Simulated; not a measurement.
# AlN: scans of the energy surface, part 2 of 4

This session takes AlN and sets out to measure how stiffly atom 3 (N) is held and see what random moves of the atoms cost.

DFT PBE, scalar-relativistic, plane waves, PAW. The steps go on from the part before.

**10. Point x = 0.200 Å**

The input, input.yaml:

```yaml
crystal:
  lattice:
    - [3.1302395629, 0.0, 0.0]
    - [-1.5651197815, 2.7108669814, 0.0]
    - [0.0, 0.0, 5.0179796548]
  atoms:
    - { symbol: Al, position: [0.3333333333, 0.6666666667, 0.0017287175] }
    - { symbol: Al, position: [0.6666666667, 0.3333333333, 0.5017287175] }
    - { symbol: "N", position: [0.4045965737, 0.7188349793, 0.3832712825] }
    - { symbol: "N", position: [0.6666666667, 0.3333333333, 0.8832712825] }
basis:
  ecutwfc: 420
kpoints:
  mp_grid: { grid: [12, 12, 6] }
hamiltonian:
  xc: pbe
scf:
  occupations: { method: gaussian, width: 0.05 }
output:
  forces: true
  stress: true
  eigenvalues: true
```

Started as:

```bash
> dft run input.yaml --threads 1 --pin off --max-ram 2560MiB --backend cpu --events-out ev --progress --plain --runs-dir out
```

What it wrote (excerpt; [...] marks lines left out):

```text
[...]
SCF converged after 6 iterations
Free energy (F): -1848.247192 eV
[...]
E sigma→0 (E₀):  -1848.247192 eV
Fermi energy:    8.999749 eV
[...]
--- Forces (eV/Å), atoms counted from 1 ---
  atom   1  Al     0.21325342     0.21237744     0.07711108
  atom   2  Al     0.95385690     1.93508571     0.48786836
  atom   3  N     -1.23122912    -2.24614662    -0.55295636
  atom   4  N      0.06411256     0.09867528    -0.01207532
[...]
--- Stress (GPa, compression-positive) ---
       -2.639345      -4.441055       0.810558
       -4.441009       8.426808       2.880424
        0.810576       2.880454       0.699067
  P = ⅓ Tr σ = 2.1622 GPa (21.622 kbar)
--- Band table (eV; the first three rows and the last of 436) ---
  k-point 0: bands = ["-8.1199", "-6.0427", "1.0434", "5.7767", "6.2997", "6.6757", "6.7642", "7.0894", "10.9101", "13.4190", "17.1971", "17.7525"]
[...]
```

Wall time 21 s (1 thread of Arm Neoverse V1, shared host); peak memory 0.52 GiB.

**11. x = 0.500 Å**

Edit input.yaml of step 10 so:

```diff
@@ -8,3 +8,3 @@
     - { symbol: Al, position: [0.6666666667, 0.3333333333, 0.5017287175] }
-    - { symbol: "N", position: [0.4045965737, 0.7188349793, 0.3832712825] }
+    - { symbol: "N", position: [0.5114914342, 0.7970874483, 0.3832712825] }
     - { symbol: "N", position: [0.6666666667, 0.3333333333, 0.8832712825] }
```

Started as:

```bash
> dft run input.yaml --threads 1 --pin off --max-ram 2560MiB --backend cpu --events-out ev --progress --plain --runs-dir out
```

What it wrote (excerpt; [...] marks lines left out):

```text
[...]
SCF converged after 6 iterations
Free energy (F): -1847.093369 eV
[...]
E sigma→0 (E₀):  -1847.093369 eV
Fermi energy:    9.032823 eV
[...]
--- Forces (eV/Å), atoms counted from 1 ---
  atom   1  Al     0.55014788     0.53059304     0.38226487
  atom   2  Al    -0.40558762     6.19614425     2.63665533
  atom   3  N     -0.18788948    -6.98135201    -2.94558749
  atom   4  N      0.04331737     0.25460650    -0.07336397
[...]
--- Stress (GPa, compression-positive) ---
       -1.224837     -12.777591      -3.850002
      -12.777544      30.273607      10.432635
       -3.849849      10.432530       4.361250
  P = ⅓ Tr σ = 11.1367 GPa (111.367 kbar)
--- Band table (eV; the first three rows and the last of 436) ---
  k-point 0: bands = ["-8.1373", "-6.0611", "1.0449", "5.3664", "6.3265", "6.6262", "6.8211", "7.5024", "10.5632", "13.3106", "16.5898", "17.4841"]
[...]
```

Wall time 22 s (1 thread of Arm Neoverse V1, shared host); peak memory 0.52 GiB.

**12. Changed: ecutwfc 25.7 Ry**

Edit input.yaml of step 11 so:

```diff
@@ -11,3 +11,3 @@
 basis:
-  ecutwfc: 420
+  ecutwfc: "25.7 Ry"
 kpoints:
@@ -20,3 +20,3 @@
   forces: true
+  eigenvalues: true
   stress: true
-  eigenvalues: true
```

Started as:

```bash
> dft run input.yaml --threads 1 --pin off --max-ram 2560MiB --backend cpu --events-out ev --progress --plain --runs-dir out
```

What it wrote:

```text
Warning: basis.ecutwfc = 349.6663132609458 eV is below the records' recommended 420 eV, and the density's cutoff is lower with it unless basis.ecutrho_ratio is high enough to keep the records' density cutoff: compare with a run at a higher cutoff
Warning: RAYON_NUM_THREADS=1 ignored (pool sized by the plan → 1); use --threads N
Engine: dft, aarch64-unknown-linux-gnu
Pseudopotentials: kind: paw
Pseudopotential: Al, paw, valence charge 3, recommended cutoff 420 eV (normal), Al.paw
Pseudopotential: N, paw, valence charge 5, recommended cutoff 420 eV (normal), N.paw
Functional definition: PBE
  parameter kappa = 0.804
  parameter beta = 0.06672455060314922
  exchange = pbe_x(kappa = kappa, mu = beta*pi^2/3)
  correlation = pbe_c(beta = beta)
Crystal: 4 atoms, lattice volume = 42.581 Å³
Basis set: ecut = 349.6663132609458 eV, 615 PW (Γ), exchange–correlation on 40×40×64 points (8 copies of the dense FFT grid, shifted against one another)
Bands: 12, of which v1, the nominal top of the filled ones, is band 8 counted from 1 (7 counted from 0)
Symmetry: 1 space group operations
Space group: P1 (ITA 1), of the structure as read, at distance tolerance 3.5e-5 Å
k-points: 436 of 864 (time reversal used)
Non-local potential: Al, projectors of the file, l = 0: 2, l = 1: 2, l = 2: 1
Non-local potential: N, projectors of the file, l = 0: 2, l = 1: 2, l = 2: 1
PAW form: soft (Blöchl's): semilocal exchange-correlation on the pseudo side does not see the compensation charge
PAW one-centre angular grid: Al, 110 points (default); XC on 64 Gauss nodes
PAW one-centre angular grid: N, 110 points (default); XC on 64 Gauss nodes
Initial density: superposition of atomic densities (neutral atoms: chi_scale 0, normalization atom), corrected by the library's trained network
Initial wavefunctions: pseudopotential atomic-orbital guess
Functional: x = pbe(κ = 0.804, μ = 0.2195149727645171), c = pbe(β = 0.06672455060314922)
SCF iter   1: F=—  HF=-1846.962870 eV  |F-HF|=—  |Δ(HF+E_count)|=         —  Δρ=3.58e-3  dr2=1.82e-3  ethr=1.77e-3  ⟨swp⟩=5.6  Hψ=34431  notcnv=0
preconditioner: auto → none  [insulator: Δε(μ)=3.057 eV  Ē_g=12.706 eV  σ=0.050 eV  W_gap=1.00  n_scr=2 (ndim 8)  ℏωp=22.8 eV  f_vac=0.000  D(μ)=0.00/eV (n_scr^D=0)  ε∞_Penn≈4.2]
SCF iter   2: F=—  HF=-1846.964367 eV  |F-HF|=—  |Δ(HF+E_count)|=   1.50e-3  Δρ=1.59e-3  dr2=2.27e-4  ethr=1.14e-5  ⟨swp⟩=2.4  Hψ=12487  notcnv=0
SCF iter   3: F=—  HF=-1846.964982 eV  |F-HF|=—  |Δ(HF+E_count)|=   6.14e-4  Δρ=3.57e-4  dr2=1.12e-5  ethr=1.42e-6  ⟨swp⟩=2.8  Hψ=8942  notcnv=0
SCF iter   4: F=—  HF=-1846.965442 eV  |F-HF|=—  |Δ(HF+E_count)|=   4.60e-4  Δρ=4.98e-5  dr2=1.42e-6  ethr=7.01e-8  ⟨swp⟩=2.0  Hψ=8720  notcnv=0
SCF iter   5: F=—  HF=-1846.965442 eV  |F-HF|=—  |Δ(HF+E_count)|=   5.25e-8  Δρ=1.87e-5  dr2=1.61e-7  ethr=8.90e-9  ⟨swp⟩=2.0  Hψ=7664  notcnv=0
SCF iter   6: F=-1846.965442 eV  HF=-1846.965442 eV  |F-HF|=1.95e-9  |Δ(HF+E_count)|=   1.83e-8  Δρ=4.92e-6  dr2=6.58e-9  ethr=6.25e-10  ⟨swp⟩=4.1  Hψ=16915  notcnv=0
SCF 1 converged in 6 iterations: F = -1846.965442 eV  dr2 = 6.58e-9
SCF converged after 6 iterations
Free energy (F): -1846.965442 eV
Harris-Foulkes:  -1846.965442 eV  (|F-HF|=1.95e-9)
Internal energy: -1846.965442 eV  (E = F + TS)
E sigma→0 (E₀):  -1846.965442 eV
Fermi energy:    9.030983 eV
--- Per-component energies (eV) ---
  E_band       = 27.813806
  E_kinetic    = 320.322365
  E_local      = -459.000018  (includes V_loc(G=0)·N_el)
  E_nonlocal   = 111.069807
  E_hartree    = 159.060569
  E_xc         = -203.864314
  E_vxc        = -216.106660  (∫ρ·V_xc dr)
  E_paw        = -1190.382339  (= ΣΔE_a)
  E_vpaw       = -46.593479  (= ΣTr[D̂ρ^β])
  E_aug_tail   = 0.000288  (compensation charges beyond the density's cutoff)
  E_ewald      = -584.171800
  E_smearing   = -0.000000  (= −TS)
  E_closure    = -0.000000  (closes the sum)
  Σ components = -1846.965442   (vs F -1846.965442, Δ=0.00e0)
--- Forces (eV/Å), atoms counted from 1 ---
  atom   1  Al     0.55143930     0.53142240     0.37623469
  atom   2  Al    -0.41503745     6.22141760     2.64911803
  atom   3  N     -0.17514339    -7.01052086    -2.95339567
  atom   4  N      0.03870575     0.25764383    -0.07203736
  max |Σ_I F_I| component: 8.03e-5 eV/Å
--- Stress (GPa, compression-positive) ---
       -1.430135     -12.758748      -3.888548
      -12.758701      30.164461      10.476553
       -3.888395      10.476448       4.330527
  P = ⅓ Tr σ = 11.0216 GPa (110.216 kbar)
--- Band table (eV; the first three rows and the last of 436) ---
  k-point 0: bands = ["-8.1441", "-6.0698", "1.0487", "5.3702", "6.3302", "6.6286", "6.8252", "7.5061", "10.5558", "13.3087", "16.6031", "17.4879"]
  k-point 1: bands = ["-8.0409", "-6.2689", "1.4049", "5.3958", "6.2816", "6.3366", "6.6198", "7.3830", "11.0354", "13.3245", "16.4816", "17.6022"]
  k-point 2: bands = ["-7.7418", "-6.7431", "2.3485", "5.0080", "5.5564", "6.3342", "6.4815", "7.3313", "11.9007", "13.2580", "16.4146", "17.8407"]
  k-point 435: bands = ["-5.8845", "-5.8704", "1.2771", "1.3788", "5.1932", "5.6348", "5.7504", "6.3465", "11.5275", "11.9689", "15.4239", "16.0093"]
```

Run time: 18 s. Hardware: 1 thread of Arm Neoverse V1, shared host; peak memory 0.45 GiB.

```tsv
run	ending	energy change	pressure (GPa)	gap (eV)	force (eV/Å)	cycles	time
step 11	converged	0	11.1	3.06	7.58	6	22 s
variant	converged	+32.0 meV/atom	11.0	3.05	7.61	6	18 s
```

Changing the cutoff moves the energy by +32.0 meV/atom, and the largest force goes from 7.58 to 7.61 eV/Å. The lower cutoff gives the higher energy: the smaller basis describes the state less well. The log warns that the cutoff is under what these potentials recommend, so the shift is basis error. The variant is not converged in its settings.

**13. Point x = 0.300 Å**

Edit input.yaml of step 11 so:

```diff
@@ -8,3 +8,3 @@
     - { symbol: Al, position: [0.6666666667, 0.3333333333, 0.5017287175] }
-    - { symbol: "N", position: [0.5114914342, 0.7970874483, 0.3832712825] }
+    - { symbol: "N", position: [0.4402281939, 0.7449191356, 0.3832712825] }
     - { symbol: "N", position: [0.6666666667, 0.3333333333, 0.8832712825] }
```

Started as:

```bash
> dft run input.yaml --threads 1 --pin off --max-ram 2560MiB --backend cpu --events-out ev --progress --plain --runs-dir out
```

What it wrote (excerpt; [...] marks lines left out):

```text
[...]
SCF converged after 6 iterations
Free energy (F): -1847.951485 eV
[...]
E sigma→0 (E₀):  -1847.951485 eV
Fermi energy:    9.025369 eV
[...]
--- Forces (eV/Å), atoms counted from 1 ---
  atom   1  Al     0.32398670     0.32050192     0.16302415
  atom   2  Al     0.86374742     3.12805284     1.03878483
  atom   3  N     -1.26072485    -3.59883975    -1.17516007
  atom   4  N      0.07298404     0.15027333    -0.02669548
[...]
--- Stress (GPa, compression-positive) ---
       -2.705175      -6.655333       0.031979
       -6.655302      14.841546       4.845551
        0.032051       4.845550       1.529828
  P = ⅓ Tr σ = 4.5554 GPa (45.554 kbar)
--- Band table (eV; the first three rows and the last of 436) ---
  k-point 0: bands = ["-8.1271", "-6.0503", "1.0412", "5.6135", "6.3363", "6.6525", "6.7690", "7.2263", "10.8244", "13.3818", "17.0054", "17.6524"]
[...]
```

Wall time 21 s (1 thread of Arm Neoverse V1, shared host); peak memory 0.52 GiB.

**14. A run with other settings**

Edit input.yaml of step 13 so:

```diff
@@ -13,3 +13,3 @@
 kpoints:
-  mp_grid: { grid: [12, 12, 6] }
+  mp_grid: { grid: [18, 18, 9] }
 hamiltonian:
@@ -18,5 +18,7 @@
   occupations: { method: gaussian, width: 0.05 }
+  n_extra_bands: 32
+  mixing: { preconditioner: local_kerker }
 output:
   forces: true
+  eigenvalues: true
   stress: true
-  eigenvalues: true
```

Started as:

```bash
> dft run input.yaml --threads 1 --pin off --max-ram 2560MiB --backend cpu --events-out ev --progress --plain --runs-dir out
```

What it wrote:

```text
Warning: RAYON_NUM_THREADS=1 ignored (pool sized by the plan → 1); use --threads N
scf.n_extra_bands = 32 over 8 filled bands (N_el = 16.0): the run solves 40 bands
Engine: dft, aarch64-unknown-linux-gnu
Pseudopotentials: kind: paw
Pseudopotential: Al, paw, valence charge 3, recommended cutoff 420 eV (normal), Al.paw
Pseudopotential: N, paw, valence charge 5, recommended cutoff 420 eV (normal), N.paw
Functional definition: PBE
  parameter kappa = 0.804
  parameter beta = 0.06672455060314922
  exchange = pbe_x(kappa = kappa, mu = beta*pi^2/3)
  correlation = pbe_c(beta = beta)
Crystal: 4 atoms, lattice volume = 42.581 Å³
Basis set: ecut = 420 eV, 833 PW (Γ), exchange–correlation on 48×48×72 points (8 copies of the dense FFT grid, shifted against one another)
Bands: 40, of which v1, the nominal top of the filled ones, is band 8 counted from 1 (7 counted from 0)
Symmetry: 1 space group operations
Space group: P1 (ITA 1), of the structure as read, at distance tolerance 3.5e-5 Å
k-points: 1460 of 2916 (time reversal used)
Non-local potential: Al, projectors of the file, l = 0: 2, l = 1: 2, l = 2: 1
Non-local potential: N, projectors of the file, l = 0: 2, l = 1: 2, l = 2: 1
PAW form: soft (Blöchl's): semilocal exchange-correlation on the pseudo side does not see the compensation charge
PAW one-centre angular grid: Al, 110 points (default); XC on 64 Gauss nodes
PAW one-centre angular grid: N, 110 points (default); XC on 64 Gauss nodes
Initial density: superposition of atomic densities (neutral atoms: chi_scale 0, normalization atom), corrected by the library's trained network
Initial wavefunctions: pseudopotential atomic-orbital guess
Functional: x = pbe(κ = 0.804, μ = 0.2195149727645171), c = pbe(β = 0.06672455060314922)
SCF iter   1: F=—  HF=-1847.951275 eV  |F-HF|=—  |Δ(HF+E_count)|=         —  Δρ=1.21e-3  dr2=3.98e-4  ethr=1.77e-3  ⟨swp⟩=5.2  Hψ=264907  notcnv=0  defer=17941
SCF iter   2: F=—  HF=-1847.951465 eV  |F-HF|=—  |Δ(HF+E_count)|=   1.89e-4  Δρ=6.61e-4  dr2=1.17e-4  ethr=2.49e-6  ⟨swp⟩=1.8  Hψ=71853  notcnv=0  defer=26428
SCF iter   3: F=—  HF=-1847.951574 eV  |F-HF|=—  |Δ(HF+E_count)|=   1.09e-4  Δρ=1.44e-4  dr2=9.19e-6  ethr=7.31e-7  ⟨swp⟩=2.6  Hψ=33713  notcnv=0  defer=26428
SCF iter   4: F=—  HF=-1847.951452 eV  |F-HF|=—  |Δ(HF+E_count)|=   1.22e-4  Δρ=4.38e-5  dr2=4.64e-7  ethr=5.74e-8  ⟨swp⟩=2.6  Hψ=32238  notcnv=0  defer=26428
iter 5 did not close the SCF: its close was put off for the readings that it lacked (scf_convergence_deferred on its scf_iter line)
SCF iter   5: F=-1847.951452 eV  HF=-1847.951452 eV  |F-HF|=6.72e-9  |Δ(HF+E_count)|=   1.18e-7  Δρ=6.74e-6  dr2=1.52e-8  ethr=2.90e-9  ⟨swp⟩=2.0  Hψ=33155  notcnv=0  defer=26428
```

It took 1.9 min on 1 thread of Arm Neoverse V1, shared host.

**15. What went wrong**

The run was stopped at its time limit.

The size of the job: 4 atoms, 40 bands, 5 SCF cycles over all loops.

Remedy: delete scf.n_extra_bands and scf.mixing.preconditioner (the default then holds) and set kpoints.mp_grid.grid to [12, 12, 6].

**16. At x = 0.100 Å**

Edit input.yaml of step 13 so:

```diff
@@ -8,3 +8,3 @@
     - { symbol: Al, position: [0.6666666667, 0.3333333333, 0.5017287175] }
-    - { symbol: "N", position: [0.4402281939, 0.7449191356, 0.3832712825] }
+    - { symbol: "N", position: [0.3689649535, 0.692750823, 0.3832712825] }
     - { symbol: "N", position: [0.6666666667, 0.3333333333, 0.8832712825] }
```

Started as:

```bash
> dft run input.yaml --threads 1 --pin off --max-ram 2560MiB --backend cpu --events-out ev --progress --plain --runs-dir out
```

What it wrote (excerpt; [...] marks lines left out):

```text
Warning: RAYON_NUM_THREADS=1 ignored (pool sized by the plan → 1); use --threads N
[...]
Pseudopotentials: kind: paw
Pseudopotential: Al, paw, valence charge 3, recommended cutoff 420 eV (normal), Al.paw
Pseudopotential: N, paw, valence charge 5, recommended cutoff 420 eV (normal), N.paw
Functional definition: PBE
[...]
Crystal: 4 atoms, lattice volume = 42.581 Å³
[...]
  atom   3  N     -0.82351030    -1.07271138    -0.14730308
  atom   4  N      0.04006191     0.04874043    -0.00312747
[...]
--- Stress (GPa, compression-positive) ---
       -1.860850      -2.343002       0.822170
       -2.342962       3.416420       1.326921
        0.822153       1.326936       0.190836
  P = ⅓ Tr σ = 0.5821 GPa (5.821 kbar)
--- Band table (eV; the first three rows and the last of 436) ---
  k-point 0: bands = ["-8.1142", "-6.0365", "1.0461", "5.9459", "6.2221", "6.7047", "6.7635", "6.9828", "10.9607", "13.4463", "17.3405", "17.8609"]
[...]
```

Wall time 21 s (1 thread of Arm Neoverse V1, shared host); peak memory 0.52 GiB.

**17. All points together**

All points in order; energies are free energies above the reference cell:

```tsv
x (Å)	ΔE (meV/cell)	force on the moved atoms (eV/Å)	pressure (GPa)	gap on the mesh (eV)
-0.600	5251.6	24.893	38.8	3.34
-0.400	1790.3	11.162	14.1	3.59
-0.200	357.1	3.934	2.9	3.89
0.000	0.0	0.000	0.0	4.03
0.100	69.4	-1.341	0.6	3.98
0.200	260.8	-2.459	2.2	3.82
0.300	556.5	-3.436	4.6	3.60
0.400	944.6	-4.309	7.6	3.34
0.500	1414.6	-5.069	11.1	3.06
0.600	1953.1	-5.668	15.0	2.79
```

**18. Setting up rattled cells**

All atoms are moved at random with no net shift, in some cells together with a random strain.

**19. Point rms move = 0.160 Å**

The input, input.yaml:

```yaml
crystal:
  lattice:
    - [3.1439733491, 0.0334911983, -0.0013425167]
    - [-1.5429824461, 2.6587165701, 0.0201634573]
    - [-0.0021521425, 0.0360812458, 4.9883859485]
  atoms:
    - { symbol: Al, position: [0.3662931337, 0.6682986244, 0.0167827484] }
    - { symbol: Al, position: [0.6552059999, 0.3277825163, 0.4963694839] }
    - { symbol: "N", position: [0.3214853109, 0.720216113, 0.4015791379] }
    - { symbol: "N", position: [0.6570155555, 0.2837027463, 0.8552686298] }
basis:
  ecutwfc: 420
kpoints:
  mp_grid: { grid: [12, 12, 6] }
hamiltonian:
  xc: pbe
scf:
  occupations: { method: gaussian, width: 0.05 }
output:
  forces: true
  stress: true
  eigenvalues: true
```

Started as:

```bash
> dft run input.yaml --threads 1 --pin off --max-ram 2560MiB --backend cpu --events-out ev --progress --plain --runs-dir out
```

What it wrote (excerpt; [...] marks lines left out):

```text
Warning: RAYON_NUM_THREADS=1 ignored (pool sized by the plan → 1); use --threads N
[...]
Pseudopotentials: kind: paw
Pseudopotential: Al, paw, valence charge 3, recommended cutoff 420 eV (normal), Al.paw
Pseudopotential: N, paw, valence charge 5, recommended cutoff 420 eV (normal), N.paw
Functional definition: PBE
[...]
Crystal: 4 atoms, lattice volume = 41.953 Å³
[...]
  atom   3  N      0.89464267    -4.01514301    -2.98453517
  atom   4  N      0.16467597     1.91628160     3.72875425
[...]
--- Stress (GPa, compression-positive) ---
       -7.577814       1.758596       0.783511
        1.758599      24.396754      -0.067881
        0.783446      -0.067825      10.705408
  P = ⅓ Tr σ = 9.1748 GPa (91.748 kbar)
--- Band table (eV; the first three rows and the last of 436) ---
  k-point 0: bands = ["-8.1339", "-5.7962", "1.0139", "5.6007", "6.3149", "6.9782", "7.2112", "7.4649", "10.8380", "13.7475", "16.8664", "17.8214"]
[...]
```

Run time: 21 s. Hardware: 1 thread of Arm Neoverse V1, shared host; peak memory 0.52 GiB.

(Continued in part 3 of 4.)
